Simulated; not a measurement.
# InP: field gradients as cell or settings change

Aim: follow the field gradients at the nuclei of InP through further changes. The cell is a COD entry. Its positions were relaxed in an earlier run. Planned: z stretched by +2 %, ions relaxed; z stretched by +3 %, ions relaxed; spin-orbit coupling at the relaxed positions; functional LDA at the relaxed positions.

Computed with an electronic-structure code (DFT, PBE, plane-wave PAW, default files, scalar-relativistic, frozen cores, as far as a step names no other, unless a step's input says otherwise).

## 1. The starting structure

The structure is cubic, space group F-43m (No. 216). The conventional cell has a = 5.869 Å, b = 5.869 Å, c = 5.869 Å, α = 90.00°, β = 90.00°, γ = 90.00°. Around In (site symmetry -43m) lie 4 P at 2.54 Å. P (site symmetry -43m) has 4 In at 2.54 Å as nearest neighbours.

Coordinates:

```cif
data_structure
_symmetry_space_group_name_H-M 'P 1'
_symmetry_Int_Tables_number 1
_cell_length_a 4.1498
_cell_length_b 4.1498
_cell_length_c 4.1498
_cell_angle_alpha 60.000
_cell_angle_beta 60.000
_cell_angle_gamma 60.000
_cell_volume 50.53
loop_
_atom_site_label
_atom_site_type_symbol
_atom_site_fract_x
_atom_site_fract_y
_atom_site_fract_z
_atom_site_occupancy
In1 In 0.00000 0.00000 0.00000 1
P1 P 0.25000 0.25000 0.25000 1
```

The earlier run gave: gap on the mesh 0.69 eV, largest force 0.000 eV/Å, pressure 3.1 GPa.

The printed gradients, by site:

```tsv
site	atoms	first shell	V_zz (10²¹ V/m²)	η	C_Q (MHz)
In	1	4 P at 2.54 Å	0.00	–	0 (¹¹⁵In)
P	2	4 In at 2.54 Å	0.00	–	–
```

V_zz is the principal component of the electric field gradient with the largest magnitude, η = (V_xx − V_yy)/V_zz and C_Q = eQV_zz/h. Q values from Pyykkö, Mol. Phys. 116, 1328 (2018). A dash under C_Q marks elements without a common quadrupolar isotope.

## 2. Z stretched by +2 %, ions relaxed

Input file input.yaml:

```yaml
crystal:
  lattice:
    - [0.0, 2.93435, 2.993037]
    - [2.93435, 0.0, 2.993037]
    - [2.93435, 2.93435, 0.0]
  atoms:
    - { symbol: In, position: [0.0, 0.0, 0.0] }
    - { symbol: P, position: [0.25, 0.25, 0.25] }
kpoints:
  mp_grid: { grid: [13, 13, 13] }
scf:
  occupations: { method: fermi_dirac, width: 0.02 }
hamiltonian:
  xc: pbe
  pseudopotentials: { kind: paw, frozen_core: stored }
output:
  forces: true
  stress: true
  populations: true
  efg: { quadrupole_moments_barn: { In: 0.772 } }
relax:
  f_tol: 0.02
  max_steps: 60
```

Run with:

```sh
dft run input.yaml --threads 1 --pin off --max-ram 3072MiB --backend cpu --events-out ev --progress --plain --runs-dir out
```

The log of the run:

```text
Warning: output.stress: scf.convergence.dr2_threshold = 1e-7 eV (the SCF's general default) is looser than the 2e-10 eV advised for a printed stress (1e-10 eV for each atom of the cell: 2). What an SCF threshold leaves in a stress goes as its square root, and in the free energy as the threshold itself, and one threshold admits the most on a small cell: of the crystals measured, under no hybrid functional and no lock of the moments, on runs that ended without the residual-converged pass, on stresses that held no estimate of that error, the worst erred by over 100 MPa in a component at 1e-7 eV an atom and by under 5 at 1e-10. Every solve of this run answers to scf.convergence.dr2_threshold, and the tensor of one is reported: a single SCF on the reported geometry and on this run's grids (its basis.xc_grid and basis.ecutrho_ratio typed), with scf.convergence.dr2_threshold at 2e-10 eV or tighter, prints it and tightens no other solve. Else set scf.convergence.dr2_threshold to 2e-10 eV or tighter. The threshold is an SCF's pass mark: one that does not reach it within its budget of iterations ends unconverged, or closes short of it on a stop that the run arms, and scf.convergence.dr2_threshold's page says what that costs each kind of run
Warning: RAYON_NUM_THREADS=1 ignored (pool sized by the plan → 1); use --threads N
In: output.efg is read without spin–orbit coupling, which moves field gradients at and beside such atoms by some per cent and up to a factor of two; PAW files take it under magnetization.noncollinear and magnetization.spin_orbit
Engine: dft, x86_64-unknown-linux-gnu
Pseudopotentials: kind: paw
Pseudopotential: In, paw, valence charge 13, recommended cutoff 420 eV (normal), In.paw
Pseudopotential: P, paw, valence charge 5, recommended cutoff 420 eV (normal), P.paw
Functional definition: PBE
  parameter kappa = 0.804
  parameter beta = 0.06672455060314922
  exchange = pbe_x(kappa = kappa, mu = beta*pi^2/3)
  correlation = pbe_c(beta = beta)
Crystal: 2 atoms, lattice volume = 51.543 Å³
Basis set: ecut = 420 eV, 975 PW (Γ), exchange–correlation on 60×60×60 points (8 copies of the dense FFT grid, shifted against one another)
Bands: 13, of which v1, the nominal top of the filled ones, is band 9 counted from 1 (8 counted from 0)
Symmetry: 8 space group operations
Space group: I-4m2 (ITA 119), of the structure as read, at distance tolerance 3.7e-5 Å
k-points: 196 of 2197 (time reversal used)
Non-local potential: In, projectors of the file, l = 0: 2, l = 1: 2, l = 2: 2, l = 3: 2
Non-local potential: P, projectors of the file, l = 0: 2, l = 1: 2, l = 2: 2
PAW form: soft (Blöchl's): semilocal exchange-correlation on the pseudo side does not see the compensation charge
PAW one-centre angular grid: In, 590 points (default); XC on 64 Gauss nodes
PAW one-centre angular grid: P, 110 points (default); XC on 64 Gauss nodes
Initial density: superposition of atomic densities (neutral atoms: chi_scale 0, normalization atom), corrected by the library's trained network
Initial wavefunctions: pseudopotential atomic-orbital guess
Functional: x = pbe(κ = 0.804, μ = 0.2195149727645171), c = pbe(β = 0.06672455060314922)
SCF iter   1: F=—  HF=-6354.002398 eV  |F-HF|=—  |Δ(HF+E_count)|=         —  Δρ=1.98e-3  dr2=4.42e-3  ethr=1.77e-3  ⟨swp⟩=6.7  Hψ=17700  notcnv=0
preconditioner: auto → none  [insulator: Δε(μ)=0.538 eV  Ē_g=14.649 eV  σ=0.020 eV  W_gap=1.00  n_scr=14 (ndim 8)  ℏωp=21.9 eV  f_vac=0.023  D(μ)=0.00/eV (n_scr^D=0)  ε∞_Penn≈3.2]
SCF iter   2: F=—  HF=-6354.000254 eV  |F-HF|=—  |Δ(HF+E_count)|=   2.14e-3  Δρ=1.19e-3  dr2=7.30e-4  ethr=2.46e-5  ⟨swp⟩=2.9  Hψ=7254  notcnv=0
SCF iter   3: F=—  HF=-6354.000067 eV  |F-HF|=—  |Δ(HF+E_count)|=   1.87e-4  Δρ=3.57e-4  dr2=6.84e-5  ethr=4.06e-6  ⟨swp⟩=2.0  Hψ=4427  notcnv=0
SCF iter   4: F=—  HF=-6354.000117 eV  |F-HF|=—  |Δ(HF+E_count)|=   5.01e-5  Δρ=1.09e-4  dr2=4.88e-6  ethr=3.80e-7  ⟨swp⟩=2.0  Hψ=4316  notcnv=0
SCF iter   5: F=—  HF=-6354.000121 eV  |F-HF|=—  |Δ(HF+E_count)|=   3.77e-6  Δρ=7.36e-5  dr2=2.50e-6  ethr=2.71e-8  ⟨swp⟩=2.0  Hψ=4312  notcnv=0
SCF iter   6: F=-6354.000120 eV  HF=-6354.000120 eV  |F-HF|=9.31e-9  |Δ(HF+E_count)|=   7.31e-7  Δρ=6.98e-6  dr2=2.07e-8  ethr=5.56e-10  ⟨swp⟩=4.0  Hψ=10978  notcnv=0
SCF 1 converged in 6 iterations: F = -6354.000120 eV  dr2 = 2.07e-8
relax step   1: F+E_penalty+E_count = -6354.00012028 eV  Δ(F+E_penalty+E_count) = +0.000e0 eV  max|allowed force component| = 1.527e-16 eV/Å  Δτ_max = 0.0000 Å  (6 SCF iters, accepted)
NSCF: frozen V_eff on 196 k-points
the band table was solved once a step of the walk had ended and its energy, with any forces and stress, was formed, with the checks that follow a solve (17936 applications of the Hamiltonian). They found nothing against the state; the energy, forces and stress were not computed again (output.eigenvalues in the input reference)
SCF converged after 6 iterations
Free energy (F): -6354.000120 eV
Harris-Foulkes:  -6354.000120 eV  (|F-HF|=9.31e-9)
Internal energy: -6354.000120 eV  (E = F + TS)
E sigma→0 (E₀):  -6354.000120 eV
Fermi energy:    7.013344 eV
--- Per-component energies (eV) ---
  E_band       = -56.453520
  E_kinetic    = 312.999724
  E_local      = -1412.442156  (includes V_loc(G=0)·N_el)
  E_nonlocal   = 401.392049
  E_hartree    = 556.716420
  E_xc         = -276.361470
  E_vxc        = -159.548986  (∫ρ·V_xc dr)
  E_paw        = -4725.170026  (= ΣΔE_a)
  E_vpaw       = -312.290903  (= ΣTr[D̂ρ^β])
  E_aug_tail   = 0.000029  (compensation charges beyond the density's cutoff)
  E_ewald      = -1211.134690
  E_smearing   = -0.000000  (= −TS)
  E_closure    = -0.000000  (closes the sum)
  Σ components = -6354.000120   (vs F -6354.000120, Δ=0.00e0)
--- Forces (eV/Å), atoms counted from 1 ---
  atom   1  In     0.00000000    -0.00000000     0.00000000
  atom   2  P     -0.00000000    -0.00000000     0.00000000
  max |Σ_I F_I| component: 8.33e-17 eV/Å
--- Stress (GPa, compression-positive) ---
        1.932522       0.000000      -0.000000
       -0.000000       1.932522       0.000000
        0.000000       0.000000       1.098767
  P = ⅓ Tr σ = 1.6546 GPa (16.546 kbar)
--- PAW observables at the nuclei: V_zz in 10²¹ V/m², potentials from the cell's mean, atoms counted from 1 ---
  atom   1  In V_zz =    -0.669641   η = 0.0000   by run symmetry: allowed   C_q = -12.5001 MHz
            electrostatic potential = -7936.195331 V   contact ρ = none
  atom   2  P  V_zz =    +0.252919   η = 0.0000   by run symmetry: allowed
            electrostatic potential = -1494.891492 V   contact ρ = none
--- Band table (eV; the first three rows and the last of 196) ---
  k-point 0: bands = ["-7.4477", "-7.4395", "-7.4395", "-7.3027", "-7.3008", "-4.6587", "6.6336", "6.7284", "6.7284", "7.2811", "10.7793", "10.7793", "10.8105"]
  k-point 1: bands = ["-7.4505", "-7.4406", "-7.4368", "-7.3028", "-7.3007", "-4.5930", "5.8610", "6.5917", "6.6582", "7.9127", "10.7964", "10.8920", "10.9197"]
  k-point 2: bands = ["-7.4675", "-7.4346", "-7.4296", "-7.3029", "-7.3000", "-4.4008", "4.7208", "6.4017", "6.4811", "8.3816", "11.0388", "11.1660", "11.1972"]
  k-point 195: bands = ["-7.6097", "-7.3506", "-7.3466", "-7.3396", "-7.2744", "-2.4203", "0.9906", "4.3404", "4.5673", "8.7251", "9.2915", "15.2734", "15.7484"]
--- Relaxed structure (1 steps of the walk, 1 accepted, 0 SCFs on fresh bases) ---
  F+E_penalty+E_count = -6354.00012028 eV   max|allowed force component| = 1.527e-16 eV/Å
  atoms:
    - { symbol: In, position: [0.0, 0.0, 0.0] }
    - { symbol: P, position: [0.25, 0.25, 0.25] }
--- Löwdin populations: 2 sites ---
  site symbol       q [e]
     0     In     12.6969
     1      P      5.2600
  spilling = 0.002392 (of n_electrons = 18.000000)
```

Run time: 42 s. Hardware: 1 thread of Intel Xeon at 2.50GHz (Skylake/Cascade Lake), shared host; peak memory 0.5 GiB.

No atom moved: the forces were under the tolerance from the start.

State: gap on the mesh 0.55 eV, largest force 0.000 eV/Å, pressure 1.7 GPa.

Like atoms gathered into sites:

```tsv
site	atoms	first shell	V_zz (10²¹ V/m²)	η	C_Q (MHz)
In	1	4 P at 2.56 Å	-0.67	0.00	-12.5 (¹¹⁵In)
P	2	4 In at 2.56 Å	0.25	0.00	–
```

Direction of the V_zz axis (Cartesian unit vector):

| site | atom | x | y | z |
| --- | --- | --- | --- | --- |
| In | 1 | 0.00 | 0.00 | 1.00 |
| P | 2 | 0.00 | 0.00 | 1.00 |

(Continued in part 2 of 2.)
